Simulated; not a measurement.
# LuRu3B2 (LuB2Ru3-type): exact exchange against the cheap answer, part 3 of 4

Aim: see how the gap and pressure of LuRu3B2 (LuB2Ru3-type) move with the amount and range of exact exchange, and what each run costs.

DFT at several levels, plane waves, PAW. The steps go on from the part before.

## Step 4: LC-ωPBE

Changes to input.yaml since step 3:

```diff
@@ -18,3 +18,3 @@
 hamiltonian:
-  xc: { exchange: pbe, correlation: pbe, exx: { coeff: 0.4 } }
+  xc: lc_wpbe
 scf:
```

Run with:

```bash
dft run input.yaml --threads 8 --pin off --max-ram 12288MiB --backend cpu --events-out ev --progress --plain --runs-dir out
```

The program printed:

```text
Warning: output.stress: scf.convergence.dr2_threshold = 1e-7 eV (the SCF's general default) is looser than the 6e-10 eV advised for a printed stress (1e-10 eV for each atom of the cell: 6). What an SCF threshold leaves in a stress goes as its square root, and in the free energy as the threshold itself, and one threshold admits the most on a small cell: of the crystals measured, under no hybrid functional and no lock of the moments, on runs that ended without the residual-converged pass, on stresses that held no estimate of that error, the worst erred by over 100 MPa in a component at 1e-7 eV an atom and by under 5 at 1e-10. Set scf.convergence.dr2_threshold to 6e-10 eV or tighter. The threshold is an SCF's pass mark: one that does not reach it within its budget of iterations ends unconverged, or closes short of it on a stop that the run arms, and scf.convergence.dr2_threshold's page says what that costs each kind of run
Warning: output.stress: scf.exx.energy_threshold = 1e-6 eV is looser than the 6e-8 eV advised for a stress under a hybrid functional (1e-8 eV for each atom of the cell: 6). Every SCF of the exchange loop can meet its threshold on dr2 while the loop round them stops early: no threshold on dr2 bounds what that leaves in the stress. Set scf.exx.energy_threshold to 6e-8 eV or tighter. The threshold is the loop's pass mark: a loop that does not reach it within its budget of cycles ends unconverged, and scf.exx.energy_threshold's page has the law
Warning: RAYON_NUM_THREADS=8 ignored (pool sized by the plan → 8); use --threads N
Lu: projections on atomic orbitals take those of the free atom [Kr 4d10] 4f14 5s2 5p6 5d1 6s2, of charge +0.00 (hamiltonian.pseudopotentials.projection_atoms); the dataset's partial waves leave at most 5.1e-5 of an orbital's norm unspanned inside its sphere
scf.n_extra_bands = 17 over 40 filled bands (N_el = 79.0): the run solves 57 bands
[... 5 set-up lines as earlier in the session ...]
Functional definition: LC-wPBE
  parameter omega = 0.4/bohr
  exchange = pbe_x_sr(omega) + exact_x_lr(omega)
[... 1 set-up line as earlier in the session ...]
Crystal: 6 atoms, lattice volume = 77.268 Å³
Basis set: ecut = 420 eV, 1517 PW (Γ), exchange–correlation on 80×80×48 points (8 copies of the dense FFT grid, shifted against one another)
Bands: 57, of which v1, the nominal top of the filled ones, is band 40 counted from 1 (39 counted from 0)
[... 2 set-up lines as earlier in the session ...]
k-points: 16 of 96
[... 7 set-up lines as earlier in the session ...]
PAW one-centre angular grid: Lu, 590 points (default); XC on 96 Gauss nodes
[... 4 set-up lines as earlier in the session ...]
Functional: x = pbe(κ = 0.804, μ = 0.2195149727645171), c = pbe(β = 0.06672455060314922), warm-up for x = pbe(κ = 0.804, μ = 0.2195149727645171) + 1 (exact − pbe) at long range (ω = 0.7558904498503081 Å⁻¹), c = pbe(β = 0.06672455060314922)
SCF iter   1: F=—  HF=-32683.033945 eV  |F-HF|=—  |Δ(HF+E_count)|=         —  Δρ=3.74e-3  dr2=5.80e-3  ethr=1.77e-3  ⟨swp⟩=8.4  Hψ=3809  notcnv=0
preconditioner: auto → none  [insulator: Δε(μ)=0.095 eV  Ē_g=12.583 eV  σ=0.050 eV  W_gap=0.50  n_scr=32 (ndim 8)  ℏωp=30.8 eV  f_vac=0.000  D(μ)=5.47/eV (n_scr^D=68)]
SCF iter   2: F=—  HF=-32683.033467 eV  |F-HF|=—  |Δ(HF+E_count)|=   4.79e-4  Δρ=1.70e-3  dr2=1.12e-3  ethr=7.35e-6  ⟨swp⟩=4.6  Hψ=2419  notcnv=0  defer=6
SCF iter   3: F=—  HF=-32683.032913 eV  |F-HF|=—  |Δ(HF+E_count)|=   5.54e-4  Δρ=1.00e-3  dr2=2.84e-4  ethr=1.42e-6  ⟨swp⟩=4.1  Hψ=1911  notcnv=0  defer=2
SCF iter   4: F=—  HF=-32683.032902 eV  |F-HF|=—  |Δ(HF+E_count)|=   1.08e-5  Δρ=3.75e-4  dr2=5.25e-5  ethr=3.60e-7  ⟨swp⟩=3.0  Hψ=1661  notcnv=0
iter 5 solved again at ethr=2.31e-9 eV; its pass at ethr=6.65e-8 eV (dr2=1.83e-6 eV) is discarded
SCF iter   5: F=—  HF=-32683.032907 eV  |F-HF|=—  |Δ(HF+E_count)|=   4.65e-6  Δρ=5.98e-5  dr2=1.84e-6  ethr=2.31e-9  ⟨swp⟩=4.0  Hψ=3329  notcnv=0
SCF iter   6: F=—  HF=-32683.032907 eV  |F-HF|=—  |Δ(HF+E_count)|=   3.58e-7  Δρ=1.17e-5  dr2=6.24e-8  ethr=2.31e-9  ⟨swp⟩=2.2  Hψ=1549  notcnv=0
SCF iter   7: F=—  HF=-32683.032907 eV  |F-HF|=—  |Δ(HF+E_count)|=   2.43e-8  Δρ=2.56e-6  dr2=3.04e-9  ethr=7.90e-11  ⟨swp⟩=4.0  Hψ=1915  notcnv=0
SCF iter   8: F=-32683.032907 eV  HF=-32683.032907 eV  |F-HF|=2.18e-11  |Δ(HF+E_count)|=  2.55e-11  Δρ=4.54e-7  dr2=5.04e-11  ethr=3.85e-12  ⟨swp⟩=3.9  Hψ=1843  notcnv=0
SCF 1 converged in 8 iterations: F = -32683.032907 eV  dr2 = 5.04e-11
[... 2 set-up lines as earlier in the session ...]
Functional: x = pbe(κ = 0.804, μ = 0.2195149727645171) + 1 (exact − pbe) at long range (ω = 0.7558904498503081 Å⁻¹), c = pbe(β = 0.06672455060314922)
Exchange kernel: α = 0.0000 at short range, 1.0000 at long range (ω = 0.7559 Å⁻¹), several ranges, Wigner–Seitz truncation, v(0) = 13004.2506 eV·Å³, q-mesh 4×4×6, nearest image of the exchange supercell L = 18.05 Å, pair-density grid 27×27×18, without the augmentation charges, whose exchange is taken in its separable form by FFT convolution over the k-point mesh (sized by the pseudopotential files, none under that of scf.exx.ecutfock_ratio: 2, 32×32×24 at the most), smooth part of the exact exchange by density-matrix convolution
Frozen-core exchange: fock
iter 1 solved again at ethr=1.69e-4 eV; its pass at ethr=1.00e-1 eV (dr2=1.34e-1 eV) is discarded
[... 1 line left out ...]
preconditioner: auto → none  [insulator: Δε(μ)=0.545 eV  Ē_g=20.118 eV  σ=0.050 eV  W_gap=0.50  n_scr=32 (ndim 8)  ℏωp=30.8 eV  f_vac=0.000  D(μ)=2.82/eV (n_scr^D=26)]
[... 6 lines left out ...]
SCF 2 converged in 7 iterations: F = -32665.138399 eV  dr2 = 3.85e-8
hybrid outer 1: dexx = +2.106e-1 eV, tail = 2.11e-1 eV
Exchange kernel: α = 0.0000 at short range, 1.0000 at long range (ω = 0.7559 Å⁻¹), several ranges, Wigner–Seitz truncation, v(0) = 13004.2506 eV·Å³, q-mesh 4×4×6, nearest image of the exchange supercell L = 18.05 Å, pair-density grid 27×27×18, without the augmentation charges, whose exchange is taken in its separable form by FFT convolution over the k-point mesh (sized by the pseudopotential files, none under that of scf.exx.ecutfock_ratio: 2, 32×32×24 at the most), smooth part of the exact exchange by density-matrix convolution
Frozen-core exchange: fock
[... 1 line left out ...]
preconditioner: auto → none  [insulator: Δε(μ)=0.818 eV  Ē_g=19.821 eV  σ=0.050 eV  W_gap=0.50  n_scr=32 (ndim 8)  ℏωp=30.5 eV  f_vac=0.000  D(μ)=2.82/eV (n_scr^D=26)]
[... 6 lines left out ...]
SCF 3 converged in 7 iterations: F = -32665.424593 eV  dr2 = 4.44e-10
  Residual-converged pass: ⟨swp⟩=4.0  Hψ=2076  notcnv=0  max |occ|·‖R‖ = 2.4e-6 eV (tolerance 2.4e-6 eV)  dr2=4.51e-10  dr2_onsite=2.46e-10  max |Δocc| = 2.8e-14
hybrid outer 2: dexx = +3.572e-2 eV, tail = 4.74e-2 eV, Δε = 4.54e-1 eV (about 3.09e-1 eV left of the loop's levels)
Exchange kernel: α = 0.0000 at short range, 1.0000 at long range (ω = 0.7559 Å⁻¹), several ranges, Wigner–Seitz truncation, v(0) = 13004.2506 eV·Å³, q-mesh 4×4×6, nearest image of the exchange supercell L = 18.05 Å, pair-density grid 27×27×18, without the augmentation charges, whose exchange is taken in its separable form by FFT convolution over the k-point mesh (sized by the pseudopotential files, none under that of scf.exx.ecutfock_ratio: 2, 32×32×24 at the most), smooth part of the exact exchange by density-matrix convolution
Frozen-core exchange: fock
[... 1 line left out ...]
preconditioner: auto → none  [insulator: Δε(μ)=0.884 eV  Ē_g=19.851 eV  σ=0.050 eV  W_gap=0.52  n_scr=32 (ndim 8)  ℏωp=30.5 eV  f_vac=0.000  D(μ)=3.10/eV (n_scr^D=32)]
[... 6 lines left out ...]
SCF 4 converged in 7 iterations: F = -32665.478155 eV  dr2 = 1.97e-10
  Residual-converged pass: ⟨swp⟩=3.4  Hψ=1618  notcnv=0  max |occ|·‖R‖ = 2.4e-6 eV (tolerance 2.4e-6 eV)  dr2=2.00e-10  dr2_onsite=1.32e-10  max |Δocc| = 4.7e-13
hybrid outer 3: dexx = +9.911e-3 eV, tail = 2.40e-2 eV, Δε = 1.20e-1 eV (about 1.23e-1 eV left of the loop's levels), ΔF = 1.39e-17 eV/Å (tail 1.37e-16)
Exchange kernel: α = 0.0000 at short range, 1.0000 at long range (ω = 0.7559 Å⁻¹), several ranges, Wigner–Seitz truncation, v(0) = 13004.2506 eV·Å³, q-mesh 4×4×6, nearest image of the exchange supercell L = 18.05 Å, pair-density grid 27×27×18, without the augmentation charges, whose exchange is taken in its separable form by FFT convolution over the k-point mesh (sized by the pseudopotential files, none under that of scf.exx.ecutfock_ratio: 2, 32×32×24 at the most), smooth part of the exact exchange by density-matrix convolution
Frozen-core exchange: fock
[... 1 line left out ...]
preconditioner: auto → none  [insulator: Δε(μ)=0.067 eV  Ē_g=17.577 eV  σ=0.050 eV  W_gap=0.66  n_scr=32 (ndim 8)  ℏωp=29.0 eV  f_vac=0.000  D(μ)=2.21/eV (n_scr^D=8)]
[... 6 lines left out ...]
SCF 5 converged in 7 iterations: F = -32665.501196 eV  dr2 = 4.93e-10
  Residual-converged pass: ⟨swp⟩=3.5  Hψ=1547  notcnv=0  max |occ|·‖R‖ = 2.4e-6 eV (tolerance 2.4e-6 eV)  dr2=4.91e-10  dr2_onsite=6.78e-10  max |Δocc| = 1.7e-11
hybrid outer 4: dexx = +6.839e-2 eV, tail = inf eV, Δε = 1.58e-1 eV (about 2.65e0 eV left of the loop's levels), ΔF = 9.25e-18 eV/Å (tail inf)
Exchange kernel: α = 0.0000 at short range, 1.0000 at long range (ω = 0.7559 Å⁻¹), several ranges, Wigner–Seitz truncation, v(0) = 13004.2506 eV·Å³, q-mesh 4×4×6, nearest image of the exchange supercell L = 18.05 Å, pair-density grid 27×27×18, without the augmentation charges, whose exchange is taken in its separable form by FFT convolution over the k-point mesh (sized by the pseudopotential files, none under that of scf.exx.ecutfock_ratio: 2, 32×32×24 at the most), smooth part of the exact exchange by density-matrix convolution
Frozen-core exchange: fock
[... 1 line left out ...]
preconditioner: auto → none  [insulator: Δε(μ)=0.219 eV  Ē_g=17.601 eV  σ=0.050 eV  W_gap=0.67  n_scr=32 (ndim 8)  ℏωp=29.0 eV  f_vac=0.000  D(μ)=0.64/eV (n_scr^D=0)]
[... 6 lines left out ...]
SCF 6 converged in 7 iterations: F = -32665.606133 eV  dr2 = 3.48e-10
  Residual-converged pass: ⟨swp⟩=3.6  Hψ=1809  notcnv=0  max |occ|·‖R‖ = 1.2e-6 eV (tolerance 1.2e-6 eV)  dr2=3.49e-10  dr2_onsite=1.70e-10  max |Δocc| = 9.1e-17
hybrid outer 5: dexx = +4.147e-2 eV, tail = inf eV, Δε = 1.58e0 eV (about 1.21e1 eV left of the loop's levels), ΔF = 9.25e-18 eV/Å (tail inf)
Exchange kernel: α = 0.0000 at short range, 1.0000 at long range (ω = 0.7559 Å⁻¹), several ranges, Wigner–Seitz truncation, v(0) = 13004.2506 eV·Å³, q-mesh 4×4×6, nearest image of the exchange supercell L = 18.05 Å, pair-density grid 27×27×18, without the augmentation charges, whose exchange is taken in its separable form by FFT convolution over the k-point mesh (sized by the pseudopotential files, none under that of scf.exx.ecutfock_ratio: 2, 32×32×24 at the most), smooth part of the exact exchange by density-matrix convolution
Frozen-core exchange: fock
[... 1 line left out ...]
preconditioner: auto → none  [insulator: Δε(μ)=1.043 eV  Ē_g=17.612 eV  σ=0.050 eV  W_gap=0.92  n_scr=32 (ndim 8)  ℏωp=29.0 eV  f_vac=0.000  D(μ)=1.08/eV (n_scr^D=6)]
[... 5 lines left out ...]
SCF 7 converged in 6 iterations: F = -32665.653535 eV  dr2 = 1.35e-9
  Residual-converged pass: ⟨swp⟩=3.8  Hψ=1964  notcnv=0  max |occ|·‖R‖ = 1.2e-6 eV (tolerance 1.2e-6 eV)  dr2=1.35e-9  dr2_onsite=1.98e-9  max |Δocc| = 7.0e-184
hybrid outer 6: dexx = +9.242e-3 eV, tail = 1.63e-2 eV, Δε = 1.19e0 eV (about 2.72e0 eV left of the loop's levels), ΔF = 2.78e-17 eV/Å (tail 1.44e-16)
Exchange kernel: α = 0.0000 at short range, 1.0000 at long range (ω = 0.7559 Å⁻¹), several ranges, Wigner–Seitz truncation, v(0) = 13004.2506 eV·Å³, q-mesh 4×4×6, nearest image of the exchange supercell L = 18.05 Å, pair-density grid 27×27×18, without the augmentation charges, whose exchange is taken in its separable form by FFT convolution over the k-point mesh (sized by the pseudopotential files, none under that of scf.exx.ecutfock_ratio: 2, 32×32×24 at the most), smooth part of the exact exchange by density-matrix convolution
Frozen-core exchange: fock
[... 1 line left out ...]
preconditioner: auto → none  [insulator: Δε(μ)=0.807 eV  Ē_g=17.615 eV  σ=0.050 eV  W_gap=0.92  n_scr=32 (ndim 8)  ℏωp=29.0 eV  f_vac=0.000  D(μ)=1.08/eV (n_scr^D=6)]
[... 8 lines left out ...]
SCF 8 stopped early in 8 iterations: F = -32665.664876 eV  dr2 = 3.20e-5
hybrid outer 7: dexx = +2.521e-3 eV, tail = 1.20e-3 eV, Δε = 6.40e-1 eV (about 4.31e-1 eV left of the loop's levels)
Exchange kernel: α = 0.0000 at short range, 1.0000 at long range (ω = 0.7559 Å⁻¹), several ranges, Wigner–Seitz truncation, v(0) = 13004.2506 eV·Å³, q-mesh 4×4×6, nearest image of the exchange supercell L = 18.05 Å, pair-density grid 27×27×18, without the augmentation charges, whose exchange is taken in its separable form by FFT convolution over the k-point mesh (sized by the pseudopotential files, none under that of scf.exx.ecutfock_ratio: 2, 32×32×24 at the most), smooth part of the exact exchange by density-matrix convolution
Frozen-core exchange: fock
[... 1 line left out ...]
preconditioner: auto → none  [insulator: Δε(μ)=0.825 eV  Ē_g=17.614 eV  σ=0.050 eV  W_gap=0.92  n_scr=32 (ndim 8)  ℏωp=29.0 eV  f_vac=0.000  D(μ)=1.08/eV (n_scr^D=6)]
[... 3 lines left out ...]
SCF iter   5: F=—  HF=-32665.665014 eV  |F-HF|=—  |Δ(HF+E_count)|=   9.87e-6  Δρ=1.91e-5  dr2=1.98e-6  ethr=5.97e-10  ⟨swp⟩=4.1  Hψ=2065  notcnv=0  defer=1
SCF iter   6: F=—  HF=-32665.665019 eV  |F-HF|=—  |Δ(HF+E_count)|=   5.08e-6  Δρ=1.54e-5  dr2=6.64e-7  ethr=5.97e-10  ⟨swp⟩=3.2  Hψ=2007  notcnv=0  defer=1
SCF iter   7: F=—  HF=-32665.665020 eV  |F-HF|=—  |Δ(HF+E_count)|=   7.77e-7  Δρ=1.26e-5  dr2=2.16e-7  ethr=4.79e-10  ⟨swp⟩=3.1  Hψ=1898  notcnv=0  defer=1
SCF iter   8: F=—  HF=-32665.665020 eV  |F-HF|=—  |Δ(HF+E_count)|=   6.79e-8  Δρ=3.11e-6  dr2=2.75e-8  ethr=1.83e-10  ⟨swp⟩=3.1  Hψ=2002  notcnv=0  defer=1
SCF iter   9: F=—  HF=-32665.665020 eV  |F-HF|=—  |Δ(HF+E_count)|=   6.45e-8  Δρ=1.22e-6  dr2=5.14e-9  ethr=5.29e-12  ⟨swp⟩=3.4  Hψ=2372  notcnv=0  defer=2
SCF iter  10: F=—  HF=-32665.665020 eV  |F-HF|=—  |Δ(HF+E_count)|=   1.36e-8  Δρ=5.20e-7  dr2=5.93e-10  ethr=1.70e-12 (applied; sched 1.00e-12)  ⟨swp⟩=3.3  Hψ=2024  notcnv=0
SCF iter  11: F=—  HF=-32665.665020 eV  |F-HF|=—  |Δ(HF+E_count)|=   1.28e-9  Δρ=1.49e-7  dr2=5.01e-11  ethr=1.33e-12 (applied; sched 1.00e-12)  ⟨swp⟩=2.7  Hψ=1564  notcnv=0
SCF iter  12: F=-32665.665020 eV  HF=-32665.665020 eV  |F-HF|=1.46e-11  |Δ(HF+E_count)|=  1.02e-10  Δρ=7.31e-8  dr2=9.30e-12  ethr=1.29e-12 (applied; sched 1.00e-12)  ⟨swp⟩=2.1  Hψ=1547  notcnv=0
SCF 9 converged in 12 iterations: F = -32665.665020 eV  dr2 = 9.30e-12
  Residual-converged pass: ⟨swp⟩=5.0  Hψ=2850  notcnv=0  max |occ|·‖R‖ = 9.8e-9 eV (tolerance 1.0e-8 eV)  dr2=9.34e-12  dr2_onsite=4.53e-12  max |Δocc| = 1.8e-116
hybrid outer 8: dexx = +2.974e-4 eV, tail = 5.83e-6 eV, Δε = 1.96e-2 eV (about 5.74e-3 eV left of the loop's levels)
Exchange kernel: α = 0.0000 at short range, 1.0000 at long range (ω = 0.7559 Å⁻¹), several ranges, Wigner–Seitz truncation, v(0) = 13004.2506 eV·Å³, q-mesh 4×4×6, nearest image of the exchange supercell L = 18.05 Å, pair-density grid 27×27×18, without the augmentation charges, whose exchange is taken in its separable form by FFT convolution over the k-point mesh (sized by the pseudopotential files, none under that of scf.exx.ecutfock_ratio: 2, 32×32×24 at the most), smooth part of the exact exchange by density-matrix convolution
Frozen-core exchange: fock
SCF iter   1: F=—  HF=-32665.665021 eV  |F-HF|=—  |Δ(HF+E_count)|=         —  Δρ=5.75e-7  dr2=1.33e-9  ethr=1.05e-9  ⟨swp⟩=4.2  Hψ=1888  notcnv=0
preconditioner: auto → none  [insulator: Δε(μ)=0.836 eV  Ē_g=17.617 eV  σ=0.050 eV  W_gap=0.92  n_scr=32 (ndim 8)  ℏωp=29.0 eV  f_vac=0.000  D(μ)=1.08/eV (n_scr^D=6)]
SCF iter   2: F=-32665.665021 eV  HF=-32665.665021 eV  |F-HF|=7.28e-12  |Δ(HF+E_count)|=   4.40e-9  Δρ=3.87e-7  dr2=6.08e-10  ethr=1.83e-12 (applied; sched 1.00e-12)  ⟨swp⟩=4.4  Hψ=2048  notcnv=0
SCF 10 converged in 2 iterations: F = -32665.665021 eV  dr2 = 6.08e-10
  Residual-converged pass: ⟨swp⟩=3.4  Hψ=1613  notcnv=0  max |occ|·‖R‖ = 1.2e-6 eV (tolerance 1.2e-6 eV)  dr2=6.08e-10  dr2_onsite=3.37e-12  max |Δocc| = 6.4e-119
hybrid outer 9: dexx = +6.225e-9 eV, tail = 4.54e-9 eV, Δε = 1.30e-4 eV (about 9.61e-5 eV left of the loop's levels), ΔF = 4.16e-17 eV/Å (tail 2.78e-17)
hybrid SCF converged: 9 outer / 63 inner (+8 warm-up), last move |dexx| = 6.22e-9 eV, tail = 4.54e-9 eV
Stability not checked: this state was not tested for a lower state beside it, because the functional holds exact exchange (a hybrid, or Hartree-Fock), whose exchange loop this test does not read (fock_operator; see scf.lower_state_search)
Free energy (F): -32665.665021 eV
Frozen-core exchange: fock
Harris-Foulkes:  -32665.665021 eV  (|F-HF|=7.28e-12)
Internal energy: -32665.663666 eV  (E = F + TS)
E sigma→0 (E₀):  -32665.664344 eV
Entropy (-TS):   -0.001355 eV (-0.226 meV/atom)
Fermi energy:    17.790314 eV
--- Per-component energies (eV) ---
  E_band       = -522.353134
  E_kinetic    = 2057.801825
  E_local      = -10524.072399  (includes V_loc(G=0)·N_el)
  E_nonlocal   = 1620.683715
  E_hartree    = 4038.219420
  E_xc         = -552.555810
  E_vxc        = -748.953502  (∫ρ·V_xc dr)
  E_exx        = -417.751738  (= α·E_x^exact, valence–valence)
  E_paw        = -17777.578108  (= ΣΔE_a)
  E_vpaw       = -168.747519  (= ΣTr[D̂ρ^β])
  E_aug_tail   = -0.000521  (compensation charges beyond the density's cutoff)
  E_ewald      = -11111.988960
  E_core_change = 1.578910  (= ΣΔE_core)
  E_smearing   = -0.001355  (= −TS)
  E_closure    = -0.000000  (closes the sum)
  Σ components = -32665.665021   (vs F -32665.665021, Δ=0.00e0)
--- Forces (eV/Å), atoms counted from 1 ---
  atom   1  Lu     0.00000000     0.00000000     0.00000000
  atom   2  B     -0.00000000    -0.00000000     0.00000000
  atom   3  B     -0.00000000     0.00000000    -0.00000000
  atom   4  Ru     0.00000000     0.00000000     0.00000000
  atom   5  Ru    -0.00000000     0.00000000     0.00000000
  atom   6  Ru    -0.00000000    -0.00000000     0.00000000
  max |Σ_I F_I| component: 1.85e-17 eV/Å
--- Stress (GPa, compression-positive) ---
       -7.708339       0.000000       0.000000
        0.000000      -7.708339      -0.000000
        0.000000      -0.000000      -9.971198
  P = ⅓ Tr σ = -8.4626 GPa (-84.626 kbar)
--- Band table (eV; the first three rows and the last of 16) ---
  k-point 0: bands = ["-59.3332", "-59.2511", "-59.2511", "-43.3204", "-29.7495", "-29.1249", "-29.1249", "-28.8457", "-28.7504", "-28.7504", "-28.6296", "-28.6296", "-28.4645", "-12.9375", "-12.9375", "-12.6474", "3.0669", "8.5572", "8.5572", "8.5655", "8.6529", "8.6529", "8.6943", "8.7066", "8.7066", "8.7437", "8.9524", "9.3564", "9.7910", "10.8809", "11.9851", "11.9851", "14.3054", "14.3054", "15.5675", "15.5675", "16.1929", "16.1929", "16.5406", "16.5406", "19.2980", "23.3045", "23.3248", "23.9961", "26.2821", "26.2821", "27.8968", "27.8968", "29.4586", "29.4586", "29.9061", "30.3043", "30.3043", "33.7457", "34.6889", "35.7163", "36.4851"]
[... 3 lines left out ...]
--- Löwdin populations: 6 sites ---
  site symbol       q [e]
     0     Lu     24.3080
     1      B      3.5656
     2      B      3.5656
     3     Ru     15.7601
     4     Ru     15.7601
     5     Ru     15.7601
  spilling = 0.003550 (of n_electrons = 79.000000)
--- Occupation matrices: 1 shell (Löwdin-built; ε = 2.00e-2, provisional) ---
  Lu0 f_4F: site group D6h (6/mmm)
  Lu0 f_4F -      Tr n = 6.9971  λ = 0.999 1.000 1.000 1.000 1.000 1.000 1.000  [7× z3 0.14 E1u(0.29)]
  Tr n, λ and their labels are of the run-group-symmetrised matrices; stabiliser: 48 of 48 elements of G0×{1,Θ} (closed), max defect 6.8e-15 at τ = 4.2e-3
```

It took 41 s on 8 threads of Arm Neoverse V2, shared host; peak memory 2.2 GiB.

This gives: volume 12.878 Å³/atom, pressure -8.46 GPa, metallic.

Counts of states by energy window, in eV from the Fermi level:

```csv
from,to,total,Ru 4d,B 2p,Lu 5d
-7,-6,4.22,2.83,0.85,0.18
-6,-5,3.85,2.64,0.68,0.22
-5,-4,3.82,2.83,0.50,0.22
-4,-3,3.27,2.60,0.20,0.21
-3,-2,4.70,3.80,0.33,0.33
-2,-1,2.28,1.77,0.25,0.14
-1,0,0.70,0.57,0.07,0.03
0,1,0.71,0.54,0.08,0.05
1,2,0.71,0.49,0.09,0.07
2,3,0.88,0.44,0.13,0.20
3,4,0.39,0.15,0.03,0.13
4,5,0.68,0.31,0.04,0.19
5,6,1.21,0.50,0.16,0.46
```

Below -7 eV the file holds 19.8 more states, down to its end at -10 eV.

The projection uses the shells of the potentials' files: it has no valence p orbitals on Lu, so such weight is missing from the shares.

Density in a lattice plane of the grid's cell (edges 5.45 and 5.45 Å, at 0.000 of the third edge), which holds Lu and B.

Ten even steps from ' ' (0.15 e/Å³) to '@' (47.44 e/Å³):
```
**--..                                    ..--**
::                                        ..::::
                                                
                                                
                                                
                                                
                                                
                                                
                                                
                                                
                                                
                                                
                                                
                                                
                                                
                                                
                                                
::::::..                                        
****--..                                    ..--
@@##--                                      --##
```
Columns run along the first of these edges and rows up along the second, over one cell in 24 and 20 even steps from the bottom left corner. Atoms in the plane (fractional): Lu at (0.00, 0.00), B at (0.33, 0.67), B at (0.67, 0.33).

ELF in the same plane.

Ten even steps from '0' (0.01) to '9' (0.87):
```
999620133455544321027999
986201245566654320037999
741012456777754310026888
100124566677654310012443
012345653235654321000000
233466410025654332110011
344676200147754333222223
445776211477654444444444
456776446776544555555554
455676667655455676667655
445555555544567764467765
444444444445677411267754
332222233345774100267644
211001123345652001466433
000000012345653235654321
134421001345677666542100
788862001345777765421014
999973002345666554210268
999972012344555433102699
999851023344444332015899
```
Columns run along the first of these edges and rows up along the second, over one cell in 24 and 20 even steps from the bottom left corner. Atoms in the plane (fractional): Lu at (0.00, 0.00), B at (0.33, 0.67), B at (0.67, 0.33).

Both are smooth fields of the valence electrons: close to the nuclei they are not physical.

Outside the cores ELF peaks at 0.69 beside B, off the lines to its neighbours, 0.7 Å from B.

[end of part 3 of 4]
